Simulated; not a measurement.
# ScCuO2: properties at the relaxed cell

The task, for ScCuO2: get the carriers' masses, compare with the cell as listed and compute the optical spectrum.

Computed with an electronic-structure code (DFT LDA, scalar-relativistic, plane waves, PAW, unless a step's input says otherwise).

## 1. The structure to begin with

It takes space group R-3m (No. 166, trigonal). Conventional cell: a = 3.167 Å, b = 3.167 Å, c = 16.757 Å, α = 90.00°, β = 90.00°, γ = 120.00°. Sc (site symmetry -3m) has 6 O at 2.09 Å in its first shell of neighbours. Cu (site symmetry -3m) has 2 O at 1.79 Å in its first shell of neighbours. O (site symmetry 3m) is surrounded by 1 Cu at 1.79 Å and 3 Sc at 2.09 Å.

Structure file:

```xyz
4
Lattice="1.5837 0.9143 5.5855 -1.5837 0.9143 5.5855 0.0000 -1.8287 5.5855" Properties=species:S:1:pos:R:3 pbc="T T T"
Sc    0.0000    0.0000    8.3783
Cu    0.0000    0.0000    0.0000
O     0.0000    0.0000    1.7883
O     0.0000    0.0000   14.9683
```

It is the result of an earlier relaxation at this level (volume 12.13 Å³/atom; gap on the mesh: 2.18 eV).

## 2. Band edges anywhere in the zone

Contents of input.yaml:

```yaml
crystal:
  lattice:
    - [1.5836673384, 0.9143307641, 5.5855180728]
    - [-1.5836673384, 0.9143307641, 5.5855180728]
    - [0.0, -1.8286615282, 5.5855180728]
  atoms:
    - { symbol: Sc, position: [0.5, 0.5, 0.5] }
    - { symbol: Cu, position: [0.0, 0.0, 0.0] }
    - { symbol: O, position: [0.1067194999, 0.1067194999, 0.1067194999] }
    - { symbol: O, position: [0.8932805001, 0.8932805001, 0.8932805001] }
basis:
  ecutwfc: 420
kpoints:
  mp_grid: { grid: [12, 12, 12] }
  band_path: { path: [VBM, CBM], npoints: 2 }
hamiltonian:
  xc: lda
scf:
  occupations: { method: gaussian, width: 0.02 }
output:
  forces: false
  stress: false
  eigenvalues: true
checkpoint:
  read: start.run
  write: ck
  compress: false
  write_wavefunctions: false
  write_every: 100000
```

Command:

```console
$ dft run input.yaml --threads 1 --pin off --max-ram 2560MiB --backend cpu --events-out ev --progress --plain --runs-dir out
```

The program printed, cut to the lines that bear on the results:

```text
[...]
SCF converged after 2 iterations
Free energy (F): -9759.982393 eV
[...]
E sigma→0 (E₀):  -9759.982393 eV
Fermi energy:    10.850280 eV
[...]
--- Band table (eV; the first three rows and the last of 189) ---
[...]
```

Wall time 17 s (1 thread of Arm Neoverse V1, shared host); peak memory 0.47 GiB.

start.run is the saved state of the run that this one goes on from.

## 3. Eigenvalues a small step from each edge

input.yaml: that of step 2 with these lines changed.

```diff
@@ -14,3 +14,2 @@
   mp_grid: { grid: [12, 12, 12] }
-  band_path: { path: [VBM, CBM], npoints: 2 }
 hamiltonian:
@@ -23,2 +22,35 @@
   eigenvalues: true
+  eigenstates:
+    kpoints:
+      - [0.0, 0.0, 0.5]
+      - [0.00504097, -0.00504097, 0.5]
+      - [-0.00504097, 0.00504097, 0.5]
+      - [0.002910405, 0.002910405, 0.49417919]
+      - [-0.002910405, -0.002910405, 0.50582081]
+      - [0.017779256, 0.017779256, 0.517779256]
+      - [-0.017779256, -0.017779256, 0.482220744]
+      - [0.005622471, -0.001506537, 0.495884065]
+      - [-0.005622471, 0.001506537, 0.504115935]
+      - [0.016136336, 0.009007329, 0.512571833]
+      - [-0.016136336, -0.009007329, 0.487428167]
+      - [0.0146298, 0.0146298, 0.508455898]
+      - [-0.0146298, -0.0146298, 0.491544102]
+      - [0.014855587, 0.009034776, 0.506904212]
+      - [-0.014855587, -0.009034776, 0.493095788]
+      - [0.0, 0.0, 0.5]
+      - [0.00504097, -0.00504097, 0.5]
+      - [-0.00504097, 0.00504097, 0.5]
+      - [0.002910405, 0.002910405, 0.49417919]
+      - [-0.002910405, -0.002910405, 0.50582081]
+      - [0.017779256, 0.017779256, 0.517779256]
+      - [-0.017779256, -0.017779256, 0.482220744]
+      - [0.005622471, -0.001506537, 0.495884065]
+      - [-0.005622471, 0.001506537, 0.504115935]
+      - [0.016136336, 0.009007329, 0.512571833]
+      - [-0.016136336, -0.009007329, 0.487428167]
+      - [0.0146298, 0.0146298, 0.508455898]
+      - [-0.0146298, -0.0146298, 0.491544102]
+      - [0.014855587, 0.009034776, 0.506904212]
+      - [-0.014855587, -0.009034776, 0.493095788]
+    e_range: [-3.678972, 3.678972]
 checkpoint:
```

Command:

```console
$ dft run input.yaml --threads 1 --pin off --max-ram 2560MiB --backend cpu --events-out ev --progress --plain --runs-dir out
```

The program printed, cut to the lines that bear on the results:

```text
[...]
NSCF: frozen V_eff on 30 k-points
SCF converged after 2 iterations
Free energy (F): -9759.982393 eV
[...]
E sigma→0 (E₀):  -9759.982393 eV
Fermi energy:    10.850280 eV
[...]
--- Band table (eV; the first three rows and the last of 189) ---
[...]
```

It took 11 s on 1 thread of Arm Neoverse V1, shared host; peak memory 0.47 GiB.

The search puts the valence top at k = (0.000, 0.000, 0.500) and the conduction bottom at (0.000, 0.000, 0.500), 2.18 eV apart.

Effective masses from the curvature, by central differences over 0.02 1/Å, in electron masses along Cartesian directions (n/a: flat, of the wrong sign, or not an extremum):

| carrier | band | x | y | z | [110] | [101] | [011] | [111] |
| --- | --- | --- | --- | --- | --- | --- | --- | --- |
| hole | 21 | 29.60 | 0.37 | 1.14 | 0.74 | 2.20 | 1.20 | 1.76 |
| electron | 22 | 0.91 | 0.41 | 0.71 | 0.57 | 0.80 | 1.63 | 1.29 |

## 4. Back to the database's cell

Contents of input.yaml:

```yaml
crystal:
  lattice:
    - [1.6077489855, 0.9282343096, 5.69633]
    - [-1.6077489855, 0.9282343096, 5.69633]
    - [0.0, -1.8564686191, 5.69633]
  atoms:
    - { symbol: Sc, position: [0.5, 0.5, 0.5] }
    - { symbol: Cu, position: [0.0, 0.0, 0.0] }
    - { symbol: O, position: [0.1052, 0.1052, 0.1052] }
    - { symbol: O, position: [0.8948, 0.8948, 0.8948] }
basis:
  ecutwfc: 420
kpoints:
  mp_grid: { grid: [12, 12, 12] }
hamiltonian:
  xc: lda
scf:
  occupations: { method: gaussian, width: 0.02 }
output:
  forces: true
  stress: true
  eigenvalues: true
  populations: true
```

Command:

```console
$ dft run input.yaml --threads 1 --pin off --max-ram 2560MiB --backend cpu --events-out ev --progress --plain --runs-dir out
```

The program printed, cut to the lines that bear on the results:

```text
Warning: RAYON_NUM_THREADS=1 ignored (pool sized by the plan → 1); use --threads N
[...]
Pseudopotentials: kind: paw
Pseudopotential: Sc, paw, valence charge 11, recommended cutoff 420 eV (normal), Sc.paw
Pseudopotential: Cu, paw, valence charge 19, recommended cutoff 420 eV (normal), Cu.paw
Pseudopotential: O, paw, valence charge 6, recommended cutoff 420 eV (normal), O.paw
Functional definition: SPW92
[...]
Crystal: 4 atoms, lattice volume = 51.006 Å³
Basis set: ecut = 420 eV, 1003 PW (Γ), FFT grids on a1−a3, a2−a3, a3
Bands: 26, of which v1, the nominal top of the filled ones, is band 21 counted from 1 (20 counted from 0)
Symmetry: 12 space group operations
Space group: R-3m (ITA 166), of the structure as read, at distance tolerance 3.7e-5 Å
k-points: 189 of 1728
[...]
SCF converged after 8 iterations
Free energy (F): -9759.900571 eV
[...]
E sigma→0 (E₀):  -9759.900571 eV
Fermi energy:    10.128758 eV
[...]
--- Forces (eV/Å), atoms counted from 1 ---
  atom   1  Sc     0.00000000    -0.00000000    -0.00000000
  atom   2  Cu    -0.00000000     0.00000000    -0.00000000
  atom   3  O      0.00000000     0.00000000     0.66010627
  atom   4  O      0.00000000    -0.00000000    -0.66010627
[...]
--- Stress (GPa, compression-positive) ---
       -7.384369       0.000000       0.000000
        0.000000      -7.384369      -0.000000
        0.000000      -0.000000      -8.827542
  P = ⅓ Tr σ = -7.8654 GPa (-78.654 kbar)
--- Band table (eV; the first three rows and the last of 189) ---
[... band rows left out ...]
[...]
--- Löwdin populations: 4 sites ---
  site symbol       q [e]
     0     Sc      9.8994
     1     Cu     18.4016
     2      O      6.7766
     3      O      6.7766
  spilling = 0.003472 (of n_electrons = 42.000000)
```

It took 16 s on 1 thread of Arm Neoverse V1, shared host; peak memory 0.46 GiB.

By site:

| atom | Löwdin electrons |
| --- | --- |
| Sc1 | 9.90 |
| Cu2 | 18.40 |
| O3 | 6.78 |
| O4 | 6.78 |

## 5. The listed cell with its atoms relaxed

input.yaml: that of step 4 with these lines changed.

```diff
@@ -22,2 +22,5 @@
   eigenvalues: true
-  populations: true
+relax:
+  adjacent_minimum: "off"
+  f_tol: 0.01
+  max_steps: 40
```

Command:

```console
$ dft run input.yaml --threads 1 --pin off --max-ram 2560MiB --backend cpu --events-out ev --progress --plain --runs-dir out
```

The program printed:

```text
Warning: output.stress: scf.convergence.dr2_threshold = 1e-7 eV (the SCF's general default) is looser than the 4e-10 eV advised for a printed stress (1e-10 eV for each atom of the cell: 4). What an SCF threshold leaves in a stress goes as its square root, and in the free energy as the threshold itself, and one threshold admits the most on a small cell: of the crystals measured, under no hybrid functional and no lock of the moments, on runs that ended without the residual-converged pass, on stresses that held no estimate of that error, the worst erred by over 100 MPa in a component at 1e-7 eV an atom and by under 5 at 1e-10. Every solve of this run answers to scf.convergence.dr2_threshold, and the tensor of one is reported: a single SCF on the reported geometry and on this run's grids (its basis.xc_grid and basis.ecutrho_ratio typed), with scf.convergence.dr2_threshold at 4e-10 eV or tighter, prints it and tightens no other solve. Else set scf.convergence.dr2_threshold to 4e-10 eV or tighter. The threshold is an SCF's pass mark: one that does not reach it within its budget of iterations ends unconverged, or closes short of it on a stop that the run arms, and scf.convergence.dr2_threshold's page says what that costs each kind of run
Warning: RAYON_NUM_THREADS=1 ignored (pool sized by the plan → 1); use --threads N
basis.fft_grid_basis auto: the FFT boxes are laid along the combinations [[1, 0, -1], [0, 1, -1], [0, 0, 1]] of the cell's own vectors, 3.215, 3.215 and 5.991 Å long. The dense box has 24×24×45 points. Along the cell's own vectors, as sized, it would have 45×45×45, 3.52 times as many. Of the 12 symmetry operations that the crystal satisfies within crystal.symmetry.tolerance (time reversal apart; of a slab, those that keep its plane) the dense box along the cell's own vectors carries 12, and the one as laid loses 8 of those. basis.fft_grid_basis: typed keeps the cell's own vectors: state it where this run's energies or levels are differenced outside the engine with another run's, or held beside a run that keeps those vectors.
Engine: dft, aarch64-unknown-linux-gnu
[... 5 set-up lines as earlier in the session ...]
  exchange = slater_x
  correlation = pw_c
Crystal: 4 atoms, lattice volume = 51.006 Å³
Basis set: ecut = 420 eV, 1003 PW (Γ), FFT grids on a1−a3, a2−a3, a3
Bands: 26, of which v1, the nominal top of the filled ones, is band 21 counted from 1 (20 counted from 0)
[... 2 set-up lines as earlier in the session ...]
k-points: 189 of 1728
Non-local potential: Sc, projectors of the file, l = 0: 3, l = 1: 2, l = 2: 3, l = 3: 1
Non-local potential: Cu, projectors of the file, l = 0: 3, l = 1: 2, l = 2: 3, l = 3: 1
Non-local potential: O, projectors of the file, l = 0: 2, l = 1: 2, l = 2: 1
PAW form: soft (Blöchl's): semilocal exchange-correlation on the pseudo side does not see the compensation charge
PAW frozen core: Sc, regenerated for the run's functional, and the local potential with it (the file was generated under x = pbe(κ = 0.804, μ = 0.2195149727645171), c = pbe(β = 0.06672455060314922))
PAW frozen core: Cu, regenerated for the run's functional, and the local potential with it (the file was generated under x = pbe(κ = 0.804, μ = 0.2195149727645171), c = pbe(β = 0.06672455060314922))
PAW frozen core: O, regenerated for the run's functional, and the local potential with it (the file was generated under x = pbe(κ = 0.804, μ = 0.2195149727645171), c = pbe(β = 0.06672455060314922))
PAW one-centre angular grid: Sc, 590 points (default); XC on 64 Gauss nodes
PAW one-centre angular grid: Cu, 590 points (default); XC on 64 Gauss nodes
PAW one-centre angular grid: O, 110 points (default); XC on 64 Gauss nodes
Initial density: superposition of atomic densities (neutral atoms: chi_scale 0, normalization atom), corrected by the library's trained network
Initial wavefunctions: pseudopotential atomic-orbital guess
Functional: x = slater, c = lda
SCF iter   1: F=—  HF=-9759.938371 eV  |F-HF|=—  |Δ(HF+E_count)|=         —  Δρ=2.02e-2  dr2=1.61e-1  ethr=1.77e-3  ⟨swp⟩=5.4  Hψ=17880  notcnv=0
preconditioner: auto → none  [insulator: Δε(μ)=1.934 eV  Ē_g=13.171 eV  σ=0.020 eV  W_gap=1.00  n_scr=16 (ndim 8)  ℏωp=29.4 eV  f_vac=0.015  D(μ)=0.00/eV (n_scr^D=0)  ε∞_Penn≈6.0]
SCF iter   2: F=—  HF=-9759.945168 eV  |F-HF|=—  |Δ(HF+E_count)|=   6.80e-3  Δρ=2.23e-2  dr2=1.95e-1  ethr=3.82e-4  ⟨swp⟩=2.0  Hψ=9647  notcnv=0  defer=189
SCF iter   3: F=—  HF=-9759.901744 eV  |F-HF|=—  |Δ(HF+E_count)|=   4.34e-2  Δρ=4.65e-3  dr2=5.59e-3  ethr=3.82e-4  ⟨swp⟩=2.0  Hψ=7485  notcnv=0  defer=189
SCF iter   4: F=—  HF=-9759.900814 eV  |F-HF|=—  |Δ(HF+E_count)|=   9.30e-4  Δρ=1.71e-3  dr2=8.25e-4  ethr=1.33e-5  ⟨swp⟩=2.2  Hψ=8751  notcnv=0  defer=189
SCF iter   5: F=—  HF=-9759.900600 eV  |F-HF|=—  |Δ(HF+E_count)|=   2.14e-4  Δρ=8.04e-4  dr2=1.19e-4  ethr=1.96e-6  ⟨swp⟩=2.0  Hψ=7296  notcnv=0  defer=189
SCF iter   6: F=—  HF=-9759.900572 eV  |F-HF|=—  |Δ(HF+E_count)|=   2.76e-5  Δρ=2.13e-4  dr2=8.31e-6  ethr=2.83e-7  ⟨swp⟩=2.2  Hψ=6875  notcnv=0  defer=189
SCF iter   7: F=-9759.900571 eV  HF=-9759.900571 eV  |F-HF|=1.18e-7  |Δ(HF+E_count)|=   1.35e-6  Δρ=1.96e-5  dr2=1.67e-7  ethr=5.95e-9  ⟨swp⟩=7.4  Hψ=20634  notcnv=0
SCF 1 converged in 7 iterations: F = -9759.900571 eV  dr2 = 1.67e-7
relax step   1: F+E_penalty+E_count = -9759.90057051 eV  Δ(F+E_penalty+E_count) = +0.000e0 eV  max|allowed force component| = 6.601e-1 eV/Å  Δτ_max = 0.0000 Å  (7 SCF iters, dr2 threshold 2.50e-6 eV, accepted)
Initial density: handed on by an earlier stage of this run
Initial wavefunctions: those handed on with the density
iter 1 solved again at ethr=1.40e-6 eV; its pass at ethr=3.10e-3 eV (dr2=5.88e-4 eV) is discarded
SCF iter   1: F=—  HF=-9759.912380 eV  |F-HF|=—  |Δ(HF+E_count)|=         —  Δρ=1.65e-3  dr2=6.04e-4  ethr=1.40e-6  ⟨swp⟩=2.0  Hψ=15120  notcnv=0  defer=189
preconditioner: auto → none  [insulator: Δε(μ)=2.144 eV  Ē_g=13.290 eV  σ=0.020 eV  W_gap=1.00  n_scr=16 (ndim 8)  ℏωp=29.4 eV  f_vac=0.012  D(μ)=0.00/eV (n_scr^D=0)  ε∞_Penn≈5.9]
SCF iter   2: F=—  HF=-9759.912523 eV  |F-HF|=—  |Δ(HF+E_count)|=   1.43e-4  Δρ=1.86e-3  dr2=1.15e-3  ethr=1.40e-6  ⟨swp⟩=2.0  Hψ=9268  notcnv=0  defer=189
SCF iter   3: F=—  HF=-9759.912282 eV  |F-HF|=—  |Δ(HF+E_count)|=   2.41e-4  Δρ=5.04e-4  dr2=2.50e-5  ethr=1.40e-6  ⟨swp⟩=2.0  Hψ=7023  notcnv=0  defer=189
SCF iter   4: F=—  HF=-9759.912281 eV  |F-HF|=—  |Δ(HF+E_count)|=   8.29e-7  Δρ=2.35e-4  dr2=1.71e-5  ethr=5.95e-8  ⟨swp⟩=8.0  Hψ=20034  notcnv=0
SCF iter   5: F=-9759.912278 eV  HF=-9759.912278 eV  |F-HF|=6.00e-8  |Δ(HF+E_count)|=   3.24e-6  Δρ=6.45e-5  dr2=5.51e-7  ethr=4.06e-8  ⟨swp⟩=5.0  Hψ=16853  notcnv=0
SCF 2 converged in 5 iterations: F = -9759.912278 eV  dr2 = 5.51e-7
relax step   2: F+E_penalty+E_count = -9759.91227814 eV  Δ(F+E_penalty+E_count) = -1.171e-2 eV  max|allowed force component| = 3.429e-1 eV/Å  Δτ_max = 0.0117 Å  (5 SCF iters, dr2 threshold 2.72e-5 eV, accepted)
SCF iter   1: F=—  HF=-9759.916832 eV  |F-HF|=—  |Δ(HF+E_count)|=         —  Δρ=1.79e-3  dr2=6.69e-4  ethr=1.72e-5  ⟨swp⟩=2.4  Hψ=11252  notcnv=0  defer=189
preconditioner: auto → none  [insulator: Δε(μ)=2.196 eV  Ē_g=13.300 eV  σ=0.020 eV  W_gap=1.00  n_scr=16 (ndim 8)  ℏωp=29.4 eV  f_vac=0.013  D(μ)=0.00/eV (n_scr^D=0)  ε∞_Penn≈5.9]
SCF iter   2: F=—  HF=-9759.916979 eV  |F-HF|=—  |Δ(HF+E_count)|=   1.46e-4  Δρ=1.92e-3  dr2=1.19e-3  ethr=1.59e-6  ⟨swp⟩=2.0  Hψ=10751  notcnv=0  defer=189
SCF iter   3: F=—  HF=-9759.916749 eV  |F-HF|=—  |Δ(HF+E_count)|=   2.29e-4  Δρ=7.79e-4  dr2=1.56e-4  ethr=1.59e-6  ⟨swp⟩=2.0  Hψ=8984  notcnv=0  defer=189
SCF iter   4: F=—  HF=-9759.916731 eV  |F-HF|=—  |Δ(HF+E_count)|=   1.86e-5  Δρ=2.96e-4  dr2=2.60e-5  ethr=3.73e-7  ⟨swp⟩=2.0  Hψ=6595  notcnv=0  defer=189
SCF iter   5: F=-9759.916725 eV  HF=-9759.916725 eV  |F-HF|=1.70e-7  |Δ(HF+E_count)|=   5.26e-6  Δρ=7.54e-5  dr2=7.67e-7  ethr=1.75e-8  ⟨swp⟩=6.8  Hψ=19554  notcnv=0
SCF 3 converged in 5 iterations: F = -9759.916725 eV  dr2 = 7.67e-7
relax step   3: F+E_penalty+E_count = -9759.91672531 eV  Δ(F+E_penalty+E_count) = -4.447e-3 eV  max|allowed force component| = 6.969e-3 eV/Å  Δτ_max = 0.0128 Å  (5 SCF iters, dr2 threshold 7.35e-6 eV, accepted)
iter 1 solved again at ethr=1.83e-9 eV; its pass at ethr=3.10e-3 eV (dr2=7.67e-7 eV) is discarded
SCF iter   1: F=—  HF=-9759.916725 eV  |F-HF|=—  |Δ(HF+E_count)|=         —  Δρ=7.54e-5  dr2=7.67e-7  ethr=1.83e-9  ⟨swp⟩=1.0  Hψ=14364  notcnv=0
preconditioner: auto → none  [insulator: Δε(μ)=2.181 eV  Ē_g=13.299 eV  σ=0.020 eV  W_gap=1.00  n_scr=16 (ndim 8)  ℏωp=29.4 eV  f_vac=0.013  D(μ)=0.00/eV (n_scr^D=0)  ε∞_Penn≈5.9]
SCF iter   2: F=—  HF=-9759.916726 eV  |F-HF|=—  |Δ(HF+E_count)|=   1.14e-7  Δρ=4.85e-5  dr2=5.31e-7  ethr=1.83e-9  ⟨swp⟩=2.0  Hψ=6781  notcnv=0
SCF iter   3: F=—  HF=-9759.916726 eV  |F-HF|=—  |Δ(HF+E_count)|=   1.48e-8  Δρ=4.74e-5  dr2=6.54e-7  ethr=1.26e-9  ⟨swp⟩=2.0  Hψ=8505  notcnv=0
SCF iter   4: F=-9759.916726 eV  HF=-9759.916726 eV  |F-HF|=7.14e-9  |Δ(HF+E_count)|=   8.76e-8  Δρ=7.46e-6  dr2=8.77e-9  ethr=2.38e-10  ⟨swp⟩=4.0  Hψ=18579  notcnv=0
SCF 4 converged in 4 iterations: F = -9759.916726 eV  dr2 = 8.77e-9
relax step   4: F+E_penalty+E_count = -9759.91672552 eV  Δ(F+E_penalty+E_count) = -2.039e-7 eV  max|allowed force component| = 7.068e-3 eV/Å  Δτ_max = 0.0000 Å  (4 SCF iters, accepted)
SCF converged after 4 iterations
Free energy (F): -9759.916726 eV
Harris-Foulkes:  -9759.916726 eV  (|F-HF|=7.14e-9)
Internal energy: -9759.916726 eV  (E = F + TS)
E sigma→0 (E₀):  -9759.916726 eV
Fermi energy:    10.117518 eV
--- Per-component energies (eV) ---
  E_band       = -639.022361
  E_kinetic    = 910.785350
  E_local      = -6606.319183  (includes V_loc(G=0)·N_el)
  E_nonlocal   = 580.512745
  E_hartree    = 2776.249049
  E_xc         = -337.195964
  E_vxc        = -430.554214  (∫ρ·V_xc dr)
  E_paw        = -2799.231311  (= ΣΔE_a)
  E_vpaw       = -645.946555  (= ΣTr[D̂ρ^β])
  E_aug_tail   = 0.005183  (compensation charges beyond the density's cutoff)
  E_ewald      = -4285.671020
  E_core_change = 0.948426  (= ΣΔE_core)
  E_smearing   = -0.000000  (= −TS)
  E_closure    = -0.000000  (closes the sum)
  Σ components = -9759.916726   (vs F -9759.916726, Δ=0.00e0)
--- Forces (eV/Å), atoms counted from 1 ---
  atom   1  Sc     0.00000000    -0.00000000     0.00000000
  atom   2  Cu     0.00000000     0.00000000    -0.00000000
  atom   3  O     -0.00000000     0.00000000     0.00706769
  atom   4  O     -0.00000000    -0.00000000    -0.00706769
  max |Σ_I F_I| component: 4.63e-18 eV/Å
--- Stress (GPa, compression-positive) ---
       -6.368874       0.000000       0.000000
        0.000000      -6.368874      -0.000000
        0.000000      -0.000000     -10.829665
  P = ⅓ Tr σ = -7.8558 GPa (-78.558 kbar)
--- Band table (eV; the first three rows and the last of 189) ---
  k-point 0: bands = ["-101.3359", "-59.3723", "-59.0676", "-59.0676", "-39.1321", "-18.2090", "-17.8507", "-17.8507", "-9.2997", "-7.9754", "2.3892", "4.6398", "4.6398", "5.8935", "6.1792", "6.9690", "6.9690", "7.7483", "7.7483", "8.1349", "8.1349", "11.5568", "12.3951", "12.3951", "13.2732", "15.5467"]
  k-point 1: bands = ["-101.3359", "-59.3723", "-59.0679", "-59.0677", "-39.1277", "-18.1976", "-17.8972", "-17.8582", "-9.2285", "-8.0081", "2.4718", "4.5042", "4.6810", "6.0112", "6.1011", "6.8709", "6.9180", "7.7384", "7.7801", "8.1497", "8.1620", "11.6599", "12.3724", "12.4957", "13.2726", "15.1597"]
  k-point 2: bands = ["-101.3358", "-59.3722", "-59.0686", "-59.0679", "-39.1156", "-18.1673", "-18.0202", "-17.8787", "-9.0371", "-8.0957", "2.7016", "4.2730", "4.7943", "5.7006", "6.2046", "6.6294", "6.9752", "7.7243", "7.8605", "8.2079", "8.2331", "11.9085", "12.3183", "12.7528", "13.2585", "14.8351"]
  k-point 188: bands = ["-101.3359", "-59.3724", "-59.0676", "-59.0676", "-39.1321", "-18.2117", "-17.8507", "-17.8507", "-9.1062", "-8.2277", "3.6862", "4.1154", "4.8877", "4.8877", "6.1845", "6.1845", "6.2550", "7.7532", "7.7532", "8.8185", "8.8185", "12.3622", "12.3622", "12.8278", "13.0773", "14.9406"]
--- Relaxed structure (4 steps of the walk, 4 accepted, 0 SCFs on fresh bases) ---
  F+E_penalty+E_count = -9759.91672552 eV   max|allowed force component| = 7.068e-3 eV/Å
  atoms:
    - { symbol: Sc, position: [0.5, 0.5, 0.49999999999999994] }
    - { symbol: Cu, position: [2.8328642351994908e-31, 2.8327394534677965e-31, -5.666054488839739e-31] }
    - { symbol: O, position: [0.10663086085988593, 0.10663086085988593, 0.10663086085988593] }
    - { symbol: O, position: [0.8933691391401141, 0.8933691391401141, 0.8933691391401142] }
```

Run time: 47 s. Hardware: 1 thread of Arm Neoverse V1, shared host; peak memory 0.48 GiB.

Relaxation path:

```
step  E - E(step 1) (eV/cell)  largest force component (eV/Å)
   1                   0.0000                          0.6601
   2                  -0.0117                          0.3429
   3                  -0.0162                          0.0070
   4                  -0.0162                          0.0071
```

Step 1 is the start.

(Part 1 of 2 ends here.)
